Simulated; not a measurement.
# BAs (F-43m): relaxation of cell and ions, by script

What cell does BAs (F-43m) relax to? A script is to give a relaxation of cell and ions; the system is BAs (F-43m).

Computed with an electronic-structure code, driven from Python. Level of theory: DFT PBE, plane waves, PAW.

**1. The system**

It takes space group F-43m (No. 216, cubic). The conventional cell has a = 4.777 Å, b = 4.777 Å, c = 4.777 Å, α = 90.00°, β = 90.00°, γ = 90.00°. B (site symmetry -43m) is surrounded by 4 As at 2.07 Å. As (site symmetry -43m) has 4 B at 2.07 Å as nearest neighbours.

No structure file is read: the coordinates are typed or built in the script.

**2. The code**

Input file vcrelax_bas.py:

```python
"""Cell relaxation of BAs."""

import argparse
import json

import dft as az
from ase import Atoms
from ase.neighborlist import neighbor_list
import numpy as np
from pymatgen.core import Lattice, Structure
from pymatgen.core import Structure
from pymatgen.io.ase import AseAtomsAdaptor

parser = argparse.ArgumentParser(description="Cell relaxation of BAs.")
parser.add_argument("--kgrid", type=int, nargs=3, default=[10, 10, 10], help="k-point sampling")
parser.add_argument("--filling", default="fixed", help="how the bands are filled")
parser.add_argument("--force-tol", type=float, required=True, help="force threshold (eV/A)")
args = parser.parse_args()

def edges_and_angles(cell):
    cell = np.asarray(cell)
    a, b, c = np.linalg.norm(cell, axis=1)
    cosines = cell[1] @ cell[2] / (b * c), cell[0] @ cell[2] / (a * c), cell[0] @ cell[1] / (a * b)
    return (a, b, c, *np.degrees(np.arccos(cosines)))

pmg_structure = Structure(
    Lattice([[0.0, 2.3885, 2.3885], [2.3885, 0.0, 2.3885], [2.3885, 2.3885, 0.0]]),
    ["B", "As"],
    [
        [0.0, 0.0, 0.0],
        [0.25, 0.25, 0.25],
    ],
)
crystal = az.Crystal.from_ase(AseAtomsAdaptor.get_atoms(pmg_structure))

# edges free, angles fixed
base = (
    crystal.calculation()
    .kpoints(*args.kgrid)
    .occupations(args.filling)
    .functional(az.Functional.PBE)
    .relax(force_tolerance=args.force_tol, max_steps=60, fix_cell=["angles"])
)
res = base.run(events_out="bas.ndjson")
with open("bas.ndjson") as stream:
    events = [json.loads(line) for line in stream]
steps = [e["data"] for e in events if e["event"] == "relax_step"]
report = res.report
print("step   energy (eV)     max comp. (eV/A)   P (GPa)  SCF")
for s in steps:
    print(f"{s['step']:4d} {s['lagrangian_ev']:15.5f} {s['allowed_force_max_ev_ang']:12.4f} {s['pressure_gpa']:10.3f} {s['n_scf']:5d}")

first, last = steps[0], steps[-1]
symbols = [site.symbol for site in res.lattice.sites]
print(f"energy gained {first['lagrangian_ev'] - last['lagrangian_ev']:.4f} eV in {len(steps) - 1} steps")
for label, vectors in (("before", first["cell_ang"]), ("after", res.lattice.cell_ang)):
    print(label, "a b c (A) {:.4f} {:.4f} {:.4f}  angles {:.2f} {:.2f} {:.2f}".format(*edges_and_angles(vectors)), f" V = {abs(np.linalg.det(vectors)):.3f} A^3")
print("final stress xx yy zz (GPa, compression positive):", np.round(np.diag(report["stress_gpa"]), 3) + 0.0)

change = np.array(last["positions_ang"]) @ np.linalg.inv(last["cell_ang"]) - np.array(first["positions_ang"]) @ np.linalg.inv(first["cell_ang"])
moved = np.linalg.norm(change @ np.array(last["cell_ang"]), axis=1)
print("displacement within the cell, strain taken out (A):", " ".join(f"{s}:{d:.3f}" for s, d in zip(symbols, moved)))

final = Atoms(symbols, positions=last["positions_ang"], cell=res.lattice.cell_ang, pbc=True)
i, j, d = neighbor_list("ijd", final, 4.5)
print("neighbours within 1.1 times the shortest distance of each atom (A)")
for atom in range(len(final)):
    near = [m for m in np.argsort(d) if i[m] == atom]
    shell = [m for m in near if d[m] < 1.1 * d[near[0]]]
    print(f"{symbols[atom]}{atom} ({len(shell)}):", ", ".join(f"{symbols[j[m]]} {d[m]:.3f}" for m in shell))

print("atom   start x y z (A)              end x y z (A)")
for symbol, a, b in zip(symbols, first["positions_ang"], last["positions_ang"]):
    print(f"{symbol:3s}", " ".join(f"{v:8.4f}" for v in a), "  ", " ".join(f"{v:8.4f}" for v in b))

for key in ("converged", "n_iterations", "n_electrons", "n_kpoints", "n_pw", "n_symmetry_ops", "free_energy_ev", "fermi_energy_ev"):
    print(f"{key:18s} {report[key]}")

final = Structure(res.lattice.cell_ang, [s.symbol for s in res.lattice.sites], [s.position_frac for s in res.lattice.sites])
distances = np.array([n.nn_distance for shell in final.get_all_neighbors(5.0) for n in shell])
values, counts = np.unique(distances.round(2), return_counts=True)
print("distance (A)  neighbours per atom")
for value, count in list(zip(values, counts))[:14]:
    print(f"{value:10.2f} {count / len(final):10.2f}")
```

**3. The calls as engine input**

The package turns the script's settings into the engine's input:

```yaml
crystal:
  lattice:
    - [0.0, 2.3885, 2.3885]
    - [2.3885, 0.0, 2.3885]
    - [2.3885, 2.3885, 0.0]
  atoms:
    - { symbol: B, position: [0.0, 0.0, 0.0] }
    - { symbol: As, position: [0.25, 0.25, 0.25] }
kpoints:
  mp_grid:
    grid: [10, 10, 10]
hamiltonian:
  xc: pbe
scf:
  occupations:
    method: fixed
relax:
  f_tol: 0.05
  max_steps: 60
  cell:
    fix: [angles]
```

**4. Launch**

Launch:

```sh
> python vcrelax_bas.py --force-tol 0.05
```

What it wrote:

```text
DeckWarning: basis.ecutwfc = 420 eV, auto-derived from the records' recommended cutoffs: set by B (normal level)
DeckWarning: crystal.symmetry: narrowed to the stabiliser of the fixed cell quantities (relax.cell.fix) — unitary ops 24 → 6. The narrowing is safe, since a smaller group never makes results wrong: the run goes on under it, on as many k-points as the starting group would need, or more. Excluded: 18 operations that [...]
step   energy (eV)     max comp. (eV/A)   P (GPa)  SCF
   1     -5012.10028       0.0000      2.769     6
   2     -5012.10437       0.0000      0.750     5
   3     -5012.10464       0.0000      0.023     5
   4     -5012.10500       0.0000      0.038     5
energy gained 0.0047 eV in 3 steps
before a b c (A) 3.3778 3.3778 3.3778  angles 60.00 60.00 60.00  V = 27.252 A^3
after a b c (A) 3.4004 3.4004 3.4004  angles 60.00 60.00 60.00  V = 27.801 A^3
final stress xx yy zz (GPa, compression positive): [0.038 0.038 0.038]
displacement within the cell, strain taken out (A): B:0.000 As:0.000
neighbours within 1.1 times the shortest distance of each atom (A)
B0 (4): As 2.082, As 2.082, As 2.082, As 2.082
As1 (4): B 2.082, B 2.082, B 2.082, B 2.082
atom   start x y z (A)              end x y z (A)
B     0.0000   0.0000   0.0000      0.0000   0.0000   0.0000
As    1.1943   1.1943   1.1943      1.2022   1.2022   1.2022
converged          True
n_iterations       5
n_electrons        18.0
n_kpoints          116
n_pw               537
n_symmetry_ops     6
free_energy_ev     -5012.104995847246
fermi_energy_ev    10.810430349064312
distance (A)  neighbours per atom
      2.08       4.00
      3.40      12.00
      3.99      12.00
      4.81       6.00
```

(Warnings from the package without file and line, shortened.)

It took 10 s on 1 thread of Arm Neoverse V2, shared host; peak memory 0.47 GiB.

**5. The run's own record**

From the engine's report, whether the script printed it or not:

```tsv
item	value
SCF cycles in all	21
k-points solved	116
plane waves	537
bands	13
valence electrons	18
free energy (eV)	-5012.10500
Fermi level (eV)	10.810
lowest empty less highest filled level on the mesh, by band count (eV)	1.204
pressure (GPa; positive when compressed)	0.04
```

**6. How the relaxation went**

Step by step:

```
step  energy from step 1 (eV/cell)  largest force component (eV/Å)  pressure (GPa)  volume (Å³)
   1                        0.0000                          0.0000            2.77        27.25
   2                       -0.0041                          0.0000            0.75        27.65
   3                       -0.0044                          0.0000            0.02        27.80
   4                       -0.0047                          0.0000            0.04        27.80
```

Step 1 is the start. Step 4 repeats the geometry before it on a plane-wave basis chosen anew for that cell, so its energy need not be comparable with the rows above.

Lengths and angles in the start's conventional setting:

|  | before | after | change |
| --- | --- | --- | --- |
| a (Å) | 4.777 | 4.809 | +0.7 % |
| b (Å) | 4.777 | 4.809 | +0.7 % |
| c (Å) | 4.777 | 4.809 | +0.7 % |
| volume (Å³/atom) | 13.63 | 13.90 | +2.0 % |
| shortest distance (Å) | 2.069 | 2.082 | +0.7 % |
| space group (0.01 Å) | F-43m | F-43m | same |

**7. Outcome**

```
                                         quantity                                                                      value
                                      free energy                                         -5012.1050 eV (-2506.0525 eV/atom)
                          moves of the relaxation                                                                          2
energy gained (ahead of the last change of basis)                                                               2.2 meV/atom
                     last largest force component                                                                0.0000 eV/Å
                        relaxed conventional cell  a = 4.809 Å, b = 4.809 Å, c = 4.809 Å, α = 90.00°, β = 90.00°, γ = 90.00°
                           space group at the end                                                                      F-43m
```

In words: Over 2 moves the cell grew by 2.0 % in volume, and the space group stayed F-43m. Notes:
- Forces vanish by symmetry, so the ions can't move, and the end may be a saddle.
- With fixed filling the reported Fermi level is the top filled level among the k-points of the SCF.
- The zero of the levels is a convention of the potentials, so an absolute Fermi energy is no work function.
- Energies along a relaxation are free energies. Rows at an unchanged volume are solved on a plane-wave basis chosen afresh for that cell, so the energy jumps there and such rows are no steps of the walk.
- Edges and angles that the script prints are those of the cell as typed, here a primitive one.
